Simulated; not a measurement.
# HfWO6: a trial structure relaxed, part 3 of 4

Aim: relax a trial structure of HfWO6 and see where it ends.

DFT PBE, scalar-relativistic, plane waves, PAW.

### 4 Another rough relaxation

The end of the coarse run is made exact in the group found at a tolerance of 0.06 Å and reduced to its primitive cell.

Contents of input.yaml:

```yaml
crystal:
  lattice:
    - [5.4968484487, 0.0, 0.0]
    - [-2.7484242244, 4.7604103973, 0.0]
    - [0.0, 0.0, 4.7719580203]
  atoms:
    - { symbol: Hf, position: [0.6666666667, 0.3333333333, 0.0] }
    - { symbol: W, position: [0.3333333333, 0.6666666667, 0.5] }
    - { symbol: O, position: [0.4923359745, 0.984671949, 0.7426887842], spin: 0.19 }
    - { symbol: O, position: [0.4923359745, 0.5076640255, 0.7426887842], spin: 0.19 }
    - { symbol: O, position: [0.015328051, 0.5076640255, 0.7426887842], spin: 0.19 }
    - { symbol: O, position: [0.4923359745, 0.984671949, 0.2573112158], spin: 0.19 }
    - { symbol: O, position: [0.4923359745, 0.5076640255, 0.2573112158], spin: 0.19 }
    - { symbol: O, position: [0.015328051, 0.5076640255, 0.2573112158], spin: 0.19 }
basis:
  ecutwfc: 420
kpoints:
  mp_grid: { grid: [6, 6, 4] }
hamiltonian:
  xc: pbe
scf:
  occupations: { method: gaussian, width: 0.1 }
  lower_state_search: "off"
output:
  forces: true
  stress: true
  eigenvalues: true
  populations: true
magnetization:
  spin_polarized: true
relax:
  adjacent_minimum: "off"
  f_tol: 0.04
  max_steps: 70
  cell: { stress_tol: 0.4 }
```

Started as:

```console
dft run input.yaml --threads 1 --pin off --max-ram 2560MiB --backend cpu --events-out ev --progress --plain --runs-dir out
```

What it wrote:

```text
Warning: RAYON_NUM_THREADS=1 ignored (pool sized by the plan → 1); use --threads N
Engine: dft, x86_64-unknown-linux-gnu
Pseudopotentials: kind: paw
Pseudopotential: Hf, paw, valence charge 26, recommended cutoff 420 eV (normal), Hf.paw
Pseudopotential: W, paw, valence charge 14, recommended cutoff 420 eV (normal), W.paw
Pseudopotential: O, paw, valence charge 6, recommended cutoff 420 eV (normal), O.paw
Functional definition: PBE
  parameter kappa = 0.804
  parameter beta = 0.06672455060314922
  exchange = pbe_x(kappa = kappa, mu = beta*pi^2/3)
  correlation = pbe_c(beta = beta)
Crystal: 8 atoms, lattice volume = 124.869 Å³
Basis set: ecut = 420 eV, 2409 PW (Γ), exchange–correlation on 80×80×64 points (8 copies of the dense FFT grid, shifted against one another)
Bands: 47, of which v1, the nominal top of the filled ones, is band 38 counted from 1 (37 counted from 0)
Symmetry: 12 space group operations
Space group: P-6m2 (ITA 187), of the structure as read, at distance tolerance 5.0e-5 Å
Magnetic group: BNS 187.209 (UNI 1439), of the structure as read, at distance tolerance 5.0e-5 Å
k-points: 21 of 144 (time reversal used)
Non-local potential: Hf, projectors of the file, l = 0: 3, l = 1: 2, l = 2: 2, l = 3: 3
Non-local potential: W, projectors of the file, l = 0: 3, l = 1: 2, l = 2: 2, l = 3: 1
Non-local potential: O, projectors of the file, l = 0: 2, l = 1: 2, l = 2: 1
PAW form: soft (Blöchl's): semilocal exchange-correlation on the pseudo side does not see the compensation charge
PAW one-centre angular grid: Hf, 590 points (default); XC on 64 Gauss nodes
PAW one-centre angular grid: W, 590 points (default); XC on 64 Gauss nodes
PAW one-centre angular grid: O, 110 points (default); XC on 64 Gauss nodes
Initial density: superposition of atomic densities (chi_scale 0.1, normalization cell, long waves kept (reshape's long-wave potential 0.07 eV rms))
Starting moments: Σ|m| = 1.14 μB on 6 of 8 sites
Initial wavefunctions: pseudopotential atomic-orbital guess
Functional: x = pbe(κ = 0.804, μ = 0.2195149727645171), c = pbe(β = 0.06672455060314922)
SCF iter   1: F=—  HF=-29524.906430 eV  |F-HF|=—  |Δ(HF+E_count)|=         —  Δρ=6.56e-2 (↑6.16e-2 ↓6.56e-2)  dr2=5.56e1  dr2_m=5.18e-2  M=0.702 μB ∫|m|=0.894 μB  β_m=0.30  ethr=3.10e-3  ⟨swp⟩=6.1  Hψ=7496  notcnv=0
preconditioner: auto → none  [metal: Δε(μ)=0.012 eV  Ē_g=14.032 eV  σ=0.100 eV  W_gap=0.07  n_scr=26 (ndim 8)  ℏωp=25.7 eV  f_vac=0.198  D(μ)=3.24/eV (n_scr^D=20)  sad-step TF]
SCF iter   2: F=—  HF=-29517.919241 eV  |F-HF|=—  |Δ(HF+E_count)|=    6.99e0  Δρ=4.26e-2 (↑3.95e-2 ↓4.26e-2)  dr2=2.25e1  dr2_m=3.16e-2  M=0.749 μB ∫|m|=0.912 μB  β_m=0.30  ethr=3.10e-3  ⟨swp⟩=3.0  Hψ=4350  notcnv=0  defer=123
preconditioner: auto → Resta (q_TF=auto, 2.512 Å⁻¹)  ε∞=4.7  [insulator: Δε(μ)=0.137 eV  Ē_g=13.366 eV  σ=0.100 eV  W_gap=0.56  n_scr=26 (ndim 8)  ℏωp=25.7 eV  f_vac=0.203  D(μ)=3.11/eV (n_scr^D=20)  ε∞_Penn≈4.7]
spin=Collinear: Resta preconditioning applied to the charge; magnetization (m = ρ↑ − ρ↓) channel mixes plain (no charge-response kernel on spin).
SCF iter   3: F=—  HF=-29512.701255 eV  |F-HF|=—  |Δ(HF+E_count)|=    5.22e0  Δρ=1.48e-2 (↑1.35e-2 ↓1.48e-2)  dr2=1.56e0  dr2_m=1.96e-2  M=0.790 μB ∫|m|=0.944 μB  β_m=0.30  ethr=3.10e-3  ⟨swp⟩=4.6  Hψ=6815  notcnv=0  defer=98
SCF iter   4: F=—  HF=-29512.418664 eV  |F-HF|=—  |Δ(HF+E_count)|=   2.83e-1  Δρ=1.04e-2 (↑9.34e-3 ↓1.04e-2)  dr2=6.43e-1  dr2_m=1.33e-2  M=0.825 μB ∫|m|=0.975 μB  β_m=1.00  ethr=2.05e-3  ⟨swp⟩=3.0  Hψ=2775  notcnv=0  defer=98
SCF iter   5: F=—  HF=-29512.528269 eV  |F-HF|=—  |Δ(HF+E_count)|=   1.10e-1  Δρ=9.89e-3 (↑9.89e-3 ↓7.82e-3)  dr2=3.64e-1  dr2_m=3.65e-3  M=0.914 μB ∫|m|=1.056 μB  β_m=1.00  ethr=8.46e-4  ⟨swp⟩=3.9  Hψ=4218  notcnv=0  defer=90
SCF iter   6: F=—  HF=-29512.448148 eV  |F-HF|=—  |Δ(HF+E_count)|=   8.01e-2  Δρ=5.03e-3 (↑5.03e-3 ↓4.19e-3)  dr2=1.25e-1  dr2_m=1.03e-3  M=0.948 μB ∫|m|=1.101 μB  β_m=1.00  ethr=4.79e-4  ⟨swp⟩=2.7  Hψ=3144  notcnv=0  defer=99
SCF iter   7: F=—  HF=-29512.411353 eV  |F-HF|=—  |Δ(HF+E_count)|=   3.68e-2  Δρ=1.66e-3 (↑1.46e-3 ↓1.66e-3)  dr2=1.41e-2  dr2_m=2.09e-4  M=0.964 μB ∫|m|=1.128 μB  β_m=1.00  ethr=1.65e-4  ⟨swp⟩=2.8  Hψ=3226  notcnv=0  defer=99
SCF iter   8: F=—  HF=-29512.418936 eV  |F-HF|=—  |Δ(HF+E_count)|=   7.58e-3  Δρ=1.00e-3 (↑7.80e-4 ↓1.00e-3)  dr2=3.80e-3  dr2_m=1.28e-4  M=0.979 μB ∫|m|=1.150 μB  β_m=0.30  ethr=1.86e-5  ⟨swp⟩=2.1  Hψ=3298  notcnv=0  defer=99
Mixer restart at iter 8: flushing history
spin-set hold released at iteration 8 (site moments contracting): the magnetisation degrees of freedom join the quasi-Newton model from the next iteration; the mixer history was flushed
SCF iter   9: F=—  HF=-29512.421743 eV  |F-HF|=—  |Δ(HF+E_count)|=   2.81e-3  Δρ=7.96e-4 (↑6.45e-4 ↓7.96e-4)  dr2=2.34e-3  dr2_m=1.73e-4  M=0.986 μB ∫|m|=1.159 μB  β_m=0.64  ethr=5.00e-6  ⟨swp⟩=1.0  Hψ=1874  notcnv=0  defer=99
SCF iter  10: F=—  HF=-29512.426416 eV  |F-HF|=—  |Δ(HF+E_count)|=   4.67e-3  Δρ=5.45e-4 (↑3.15e-4 ↓5.45e-4)  dr2=6.05e-4  dr2_m=1.24e-4  M=1.013 μB ∫|m|=1.195 μB  β_m=0.59  ethr=3.08e-6  ⟨swp⟩=2.0  Hψ=3475  notcnv=0  defer=99
SCF iter  11: F=—  HF=-29512.426400 eV  |F-HF|=—  |Δ(HF+E_count)|=   1.52e-5  Δρ=3.09e-4 (↑3.09e-4 ↓2.48e-4)  dr2=1.47e-4  dr2_m=8.01e-5  M=1.018 μB ∫|m|=1.202 μB  β_m=0.79  ethr=7.97e-7  ⟨swp⟩=2.1  Hψ=3269  notcnv=0  defer=99
SCF iter  12: F=—  HF=-29512.426531 eV  |F-HF|=—  |Δ(HF+E_count)|=   1.31e-4  Δρ=9.24e-5 (↑9.24e-5 ↓7.71e-5)  dr2=2.03e-5  dr2_m=6.99e-6  M=1.026 μB ∫|m|=1.215 μB  β_m=0.89  ethr=1.94e-7  ⟨swp⟩=2.0  Hψ=3358  notcnv=0  defer=99
SCF iter  13: F=—  HF=-29512.426384 eV  |F-HF|=—  |Δ(HF+E_count)|=   1.48e-4  Δρ=2.79e-5 (↑1.36e-5 ↓2.79e-5)  dr2=1.51e-6  dr2_m=1.03e-7  M=1.029 μB ∫|m|=1.220 μB  β_m=0.79  ethr=2.67e-8  ⟨swp⟩=2.0  Hψ=3104  notcnv=0  defer=100
SCF iter  14: F=—  HF=-29512.426383 eV  |F-HF|=—  |Δ(HF+E_count)|=   5.88e-7  Δρ=1.27e-5 (↑1.27e-5 ↓8.32e-6)  dr2=7.52e-7  dr2_m=8.90e-9  M=1.030 μB ∫|m|=1.221 μB  β_m=0.69  ethr=1.99e-9  ⟨swp⟩=2.0  Hψ=3427  notcnv=0  defer=100
iter 15 did not close the SCF: its close was put off for a magnetic moment that had not settled (scf_convergence_deferred on its scf_iter line)
SCF iter  15: F=-29512.426383 eV  HF=-29512.426383 eV  |F-HF|=9.54e-9  |Δ(HF+E_count)|=   7.45e-8  Δρ=2.97e-6 (↑2.45e-6 ↓2.97e-6)  dr2=2.27e-8  dr2_m=2.70e-9  M=1.030 μB ∫|m|=1.221 μB  β_m=0.84  ethr=1.32e-10  ⟨swp⟩=11.7  Hψ=9860  notcnv=0
SCF iter  16: F=-29512.426383 eV  HF=-29512.426383 eV  |F-HF|=1.25e-9  |Δ(HF+E_count)|=   1.61e-8  Δρ=5.84e-7 (↑5.84e-7 ↓5.62e-7)  dr2=1.60e-9  dr2_m=1.51e-10  M=1.030 μB ∫|m|=1.221 μB  ethr=2.99e-11  ⟨swp⟩=2.3  Hψ=6064  notcnv=0
SCF 1 converged in 16 iterations: F = -29512.426383 eV  dr2 = 1.60e-9
relax step   1: F+E_penalty+E_count = -29512.42638292 eV  Δ(F+E_penalty+E_count) = +0.000e0 eV  max|allowed force component| = 1.051e-2 eV/Å  Δτ_max = 0.0000 Å  P = -0.024 GPa  Ω = 124.869 Å³  (16 SCF iters, dr2 threshold 1.00e-7 eV, accepted)
Initial density: handed on by an earlier stage of this run
Starting moments: Σ|m| = 1.14 μB on 6 of 8 sites; this step starts from the density that it was given
Initial wavefunctions: pseudopotential atomic-orbital guess (no wavefunctions were taken with the density)
iter 1 solved again at ethr=9.64e-8 eV; its pass at ethr=3.10e-3 eV (dr2=7.32e-5 eV) is discarded
SCF iter   1: F=—  HF=-29512.426387 eV  |F-HF|=—  |Δ(HF+E_count)|=         —  Δρ=8.77e-7 (↑8.77e-7 ↓5.78e-7)  dr2=2.74e-9  dr2_m=1.78e-10  M=1.030 μB ∫|m|=1.221 μB  β_m=0.30  ethr=9.64e-8  ⟨swp⟩=3.5  Hψ=12662  notcnv=0
eigensolver tolerance schedule: the retry pair's looser diagonalisation over-reported the residual by 26686.58 of it (diagonalisation noise at 4.87 of the residual, at the tolerance the schedule requests for it); recorded, not acted on — ethr = c·dr2/N_el stays at c = 1.0e-1
preconditioner: auto → none  [metal: Δε(μ)=0.070 eV  Ē_g=14.409 eV  σ=0.100 eV  W_gap=0.37  n_scr=26 (ndim 8)  ℏωp=27.0 eV  f_vac=0.265  D(μ)=1.65/eV (n_scr^D=8)]
SCF iter   2: F=—  HF=-29512.426383 eV  |F-HF|=—  |Δ(HF+E_count)|=   4.11e-6  Δρ=7.51e-7 (↑3.55e-7 ↓7.51e-7)  dr2=1.63e-9  dr2_m=9.93e-11  M=1.030 μB ∫|m|=1.221 μB  β_m=0.31  ethr=3.61e-12  ⟨swp⟩=10.0  Hψ=10144  notcnv=0
SCF iter   3: F=-29512.426383 eV  HF=-29512.426383 eV  |F-HF|=4.26e-10  |Δ(HF+E_count)|=  1.49e-10  Δρ=3.67e-7 (↑3.67e-7 ↓3.40e-7)  dr2=4.34e-10  dr2_m=7.54e-11  M=1.030 μB ∫|m|=1.221 μB  ethr=2.15e-12  ⟨swp⟩=2.0  Hψ=5784  notcnv=0
SCF 2 converged in 3 iterations: F = -29512.426383 eV  dr2 = 4.34e-10
relax step   2: F+E_penalty+E_count = -29512.42638292 eV  Δ(F+E_penalty+E_count) = -2.692e-10 eV  max|allowed force component| = 1.051e-2 eV/Å  Δτ_max = 0.0000 Å  P = -0.024 GPa  Ω = 124.869 Å³  stress off target by 4.41e-2 GPa  SCF on the basis re-selected at this cell (its energy is not comparable with the rows above)  (3 SCF iters)
basis re-selected at this cell: Δ(F+E_penalty+E_count) = -2.692e-10 eV, ΔP = -0.000 GPa vs the last step (what re-selecting the basis moved, of the pressure what is left beyond the Pulay correction that the steps carried, after the strain that the cell walked since its last selection, with what the two solves' SCF thresholds leave and, on support functions, any second-order correction that the steps lacked; it is no measure of the basis error at this ecutwfc). This SCF's stress stands 4.41e-2 GPa from its target on what of the cell is left free (relax.cell.stress_tol is 4.00e-1 GPa) and its largest allowed force component is 1.05e-2 eV/Å (relax.f_tol is 4.00e-2 eV/Å): within both
SCF converged after 3 iterations
Magnetization: 1.0300 μB (38.5150 up, 37.4850 down)
Absolute magnetization: 1.2227 μB (∫|ρ↑−ρ↓|, with the PAW one-centre terms)
Spin contamination: 0.0054 ħ² per cell (⟨S²⟩ above its minimum at these occupations)
Per-site moments (μB) at R_I (Å): [(-0.009118860384238448, 0.8516427755574196), (-0.02833879710128896, 0.7862314483895987), (0.1671722307329013, 0.7862314483895991), (0.16717223073290122, 0.7862314483895988), (0.16717223073290113, 0.7862314483895988), (0.16717223073290144, 0.7862314483895991), (0.16717223073290147, 0.7862314483895987), (0.1671722307329015, 0.7862314483895988)]
Free energy (F): -29512.426383 eV
Harris-Foulkes:  -29512.426383 eV  (|F-HF|=4.26e-10)
Internal energy: -29512.418121 eV  (E = F + TS)
E sigma→0 (E₀):  -29512.422252 eV
Entropy (-TS):   -0.008262 eV (-1.033 meV/atom)
Fermi energy:    5.616243 eV
--- Per-component energies (eV) ---
  E_band       = -707.745404
  E_kinetic    = 1905.520568
  E_local      = -12320.159919  (includes V_loc(G=0)·N_el)
  E_nonlocal   = -956.154143
  E_hartree    = 5316.489786
  E_xc         = -1002.227663
  E_vxc        = -1059.538500  (∫ρ·V_xc dr)
  E_paw        = -16435.109743  (= ΣΔE_a)
  E_vpaw       = 1089.593116  (= ΣTr[D̂ρ^β])
  E_aug_tail   = 0.014520  (compensation charges beyond the density's cutoff)
  E_ewald      = -6020.791526
  E_smearing   = -0.008262  (= −TS)
  E_closure    = 0.000000  (closes the sum)
  Σ components = -29512.426383   (vs F -29512.426383, Δ=0.00e0)
--- Forces (eV/Å), atoms counted from 1 ---
  atom   1  Hf     0.00000000    -0.00000000     0.00000000
  atom   2  W     -0.00000000    -0.00000000     0.00000000
  atom   3  O     -0.00000000     0.01050632     0.00551290
  atom   4  O      0.00909874    -0.00525316     0.00551290
  atom   5  O     -0.00909874    -0.00525316     0.00551290
  atom   6  O     -0.00000000     0.01050632    -0.00551290
  atom   7  O      0.00909874    -0.00525316    -0.00551290
  atom   8  O     -0.00909874    -0.00525316    -0.00551290
  max |Σ_I F_I| component: 3.99e-17 eV/Å
--- Stress (GPa, compression-positive) ---
       -0.014130       0.000000      -0.000000
        0.000000      -0.014130       0.000000
       -0.000000       0.000000      -0.044108
  P = ⅓ Tr σ = -0.0241 GPa (-0.241 kbar)
--- Band table (eV; the first three rows and the last of 42) ---
  k-point 0 ↑: bands = ["-69.1883", "-55.0513", "-33.4633", "-33.4633", "-33.4109", "-23.8987", "-23.8987", "-23.8275", "-12.8573", "-11.4288", "-11.4288", "-11.2844", "-11.2844", "-10.5683", "-4.9497", "-4.9351", "-4.9161", "-4.9161", "-4.8999", "-4.8999", "-4.8910", "-0.3678", "-0.1721", "0.1327", "0.1327", "0.2480", "0.2480", "2.5460", "2.5460", "3.0250", "3.7586", "3.7586", "4.2838", "4.2838", "4.5287", "5.4010", "5.5160", "5.9840", "5.9840", "7.4343", "8.6041", "8.6041", "11.0205", "11.0676", "11.0676", "11.9736", "13.2944"]
  k-point 1 ↑: bands = ["-69.1883", "-55.0513", "-33.4632", "-33.4632", "-33.4116", "-23.8983", "-23.8983", "-23.8319", "-12.5954", "-11.4236", "-11.4236", "-11.3144", "-11.3144", "-10.9545", "-4.9409", "-4.9350", "-4.9173", "-4.9173", "-4.9011", "-4.9011", "-4.8981", "0.1223", "0.3152", "0.3152", "0.4055", "0.6281", "0.6281", "2.3678", "2.3678", "2.4923", "3.6073", "3.6073", "3.8931", "3.8931", "4.3215", "4.6383", "5.2713", "5.4863", "5.4863", "8.1581", "9.3387", "9.3387", "11.3526", "11.7411", "11.7411", "11.7955", "12.8516"]
  k-point 2 ↑: bands = ["-69.1883", "-55.0512", "-33.4631", "-33.4631", "-33.4123", "-23.8979", "-23.8979", "-23.8363", "-12.0937", "-11.5732", "-11.4102", "-11.4102", "-11.3525", "-11.3525", "-4.9350", "-4.9303", "-4.9174", "-4.9174", "-4.9073", "-4.9033", "-4.9033", "0.5980", "0.5980", "0.8418", "1.1168", "1.1168", "1.5544", "1.7724", "2.1426", "2.1426", "2.7351", "2.8271", "2.8271", "4.2991", "4.2991", "4.7638", "4.7638", "4.8421", "5.0461", "8.7774", "10.1836", "10.1836", "11.1389", "12.1409", "12.1409", "12.7332", "12.8985"]
  k-point 20 ↓: bands = ["-69.2169", "-55.0616", "-33.4969", "-33.4967", "-33.4564", "-23.9094", "-23.9089", "-23.8477", "-12.0027", "-11.5650", "-11.1158", "-11.0623", "-10.8911", "-10.7286", "-4.9404", "-4.9368", "-4.9309", "-4.9147", "-4.9041", "-4.9033", "-4.9031", "-0.1753", "0.4273", "0.5299", "0.7711", "1.7517", "1.9674", "2.8771", "3.1424", "3.3760", "3.4542", "3.6556", "3.6625", "4.0122", "4.2978", "4.3256", "4.4150", "4.4189", "4.9443", "9.4168", "9.4757", "10.4313", "10.6642", "11.7673", "12.1787", "12.3313", "13.7209"]
--- Relaxed structure (1 steps of the walk, 1 accepted, 1 SCFs on fresh bases) ---
  F+E_penalty+E_count = -29512.42638292 eV   max|allowed force component| = 1.051e-2 eV/Å   (the final SCF, on the basis selected at the relaxed cell)
  cell:  # Å, volume = 124.8690 Å³
    - [5.496848448684248, 2.8867601353954152e-11, 0.0]
    - [-2.748424224367124, 4.760410397299208, 0.0]
    - [0.0, 0.0, 4.7719580203]
  atoms:
    - { symbol: Hf, position: [0.6666666666666667, 0.3333333333333333, 0.0] }
    - { symbol: W, position: [0.3333333333333333, 0.6666666666666667, 0.5] }
    - { symbol: O, position: [0.4923359745, 0.9846719490000001, 0.7426887842000001] }
    - { symbol: O, position: [0.49233597450000005, 0.5076640255000001, 0.7426887842000001] }
    - { symbol: O, position: [0.01532805100000001, 0.5076640255, 0.7426887842000001] }
    - { symbol: O, position: [0.4923359745, 0.9846719490000001, 0.2573112158] }
    - { symbol: O, position: [0.49233597450000005, 0.5076640255000001, 0.2573112158] }
    - { symbol: O, position: [0.01532805100000001, 0.5076640255, 0.2573112158] }
--- Löwdin populations: 8 sites ---
  site symbol       q [e]    m [muB]
     0     Hf     24.4913    -0.0419
     1      W     12.0544    -0.0771
     2      O      6.5301     0.1926
     3      O      6.5301     0.1926
     4      O      6.5301     0.1926
     5      O      6.5301     0.1926
     6      O      6.5301     0.1926
     7      O      6.5301     0.1926
  spilling = 0.003598 (of n_electrons = 76.000000)
```

Run time: 53 s. Hardware: 1 thread of Intel Xeon at 2.70GHz, shared host; peak memory 0.53 GiB.

The steps of the relaxation:

```csv
step,energy from step 1 (eV/cell),largest force component (eV/Å),pressure (GPa),volume (Å³)
1,0.0000,0.0105,-0.02,124.87
2,0.0000,0.0105,-0.02,124.87
```

Step 1 is the start. Step 2 repeats the geometry before it on a plane-wave basis chosen anew for that cell, so its energy need not be comparable with the rows above.

|  | before | after | change |
| --- | --- | --- | --- |
| a (Å) | 5.497 | 5.497 | 0.0 % |
| b (Å) | 5.497 | 5.497 | 0.0 % |
| c (Å) | 4.772 | 4.772 | 0.0 % |
| volume (Å³/atom) | 15.61 | 15.61 | 0.0 % |
| shortest distance (Å) | 1.906 | 1.906 | 0.0 % |
| space group (0.01 Å) | P-6m2 | P-6m2 | same |

Forces and stress were held to the start's 12 operations: a distortion of lower symmetry was not tested.

Per atom:

| atom | moment in the atom's sphere (μB) | Löwdin electrons |
| --- | --- | --- |
| Hf1 | -0.01 | 24.49 |
| W2 | -0.03 | 12.05 |
| O3 | 0.17 | 6.53 |
| O4 | 0.17 | 6.53 |
| O5 | 0.17 | 6.53 |
| O6 | 0.17 | 6.53 |
| O7 | 0.17 | 6.53 |
| O8 | 0.17 | 6.53 |

The Löwdin counts miss 0.27 of the 76 electrons, which the atomic orbitals do not span, so they are no charges.

[end of part 3 of 4]
